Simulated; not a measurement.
# Be3Pd2S: one candidate of a structure search, part 3 of 4

Aim: relax a trial structure of Be3Pd2S and see where it ends.

DFT PBE, scalar-relativistic, plane waves, PAW. Earlier steps stand in the parts before.

## 5. Spin check on a coarse mesh

input.yaml

```yaml
crystal:
  lattice:
    - [2.3756351884, 1.3715736155, 3.5350088636]
    - [-2.3756351884, 1.3715736155, 3.5350088636]
    - [0.0, -2.7431472311, 3.5350088636]
  atoms:
    - { symbol: Be, position: [0.0, 0.5, 0.0] }
    - { symbol: Be, position: [0.5, 0.0, 0.0] }
    - { symbol: Be, position: [0.0, 0.0, 0.5] }
    - { symbol: Pd, position: [0.6294234535, 0.6294234535, 0.6294234535], spin: 1.0 }
    - { symbol: Pd, position: [0.3705765465, 0.3705765465, 0.3705765465], spin: 1.0 }
    - { symbol: S, position: [0.0, 0.0, 0.0] }
basis:
  ecutwfc: 420
kpoints:
  mp_grid: { grid: [6, 6, 6] }
hamiltonian:
  xc: pbe
scf:
  occupations: { method: gaussian, width: 0.1 }
  lower_state_search: "off"
output:
  forces: true
  stress: true
  eigenvalues: true
  populations: true
magnetization:
  spin_polarized: true
```

Command:

```console
dft run input.yaml --threads 1 --pin off --max-ram 2560MiB --backend cpu --events-out ev --progress --plain --runs-dir out
```

The log of the run, cut to the lines that bear on the results:

```text
[...]
SCF converged after 14 iterations
Magnetization: 0.0000 μB (24.0000 up, 24.0000 down)
Absolute magnetization: 0.0000 μB (∫|ρ↑−ρ↓|, with the PAW one-centre terms)
Spin contamination: 0.0000 ħ² per cell (⟨S²⟩ above its minimum at these occupations)
[...]
       -0.000000       0.072874      -0.000000
       -0.000000      -0.000000       0.176851
  P = ⅓ Tr σ = 0.1075 GPa (1.075 kbar)
--- Band table (eV; the first three rows and the last of 64) ---
[...]
--- Löwdin populations: 6 sites ---
  site symbol       q [e]    m [muB]
     0     Be      1.0577     0.0000
     1     Be      1.0577     0.0000
     2     Be      1.0577     0.0000
     3     Pd     17.4850    -0.0000
     4     Pd     17.4850    -0.0000
     5      S      6.9179    -0.0000
  spilling = 0.061231 (of n_electrons = 48.000000)
```

It took 9.4 s on 1 thread of Intel Xeon Platinum 8488C (Sapphire Rapids), shared host; peak memory 0.46 GiB.

By site:

```csv
atom,Löwdin electrons
Be1,1.06
Be2,1.06
Be3,1.06
Pd4,17.48
Pd5,17.48
S6,6.92
```

The Löwdin counts miss 2.94 of the 48 electrons, which the atomic orbitals do not span, so they are no charges.

The same cell is solved with trial moments on Pd. The largest site moment that stays is 0.00 μB and the cell's total 0.00 μB. The workflow keeps spin only above 0.25 μB on a site, so the next run goes without spin.

(Continued in part 4 of 4.)
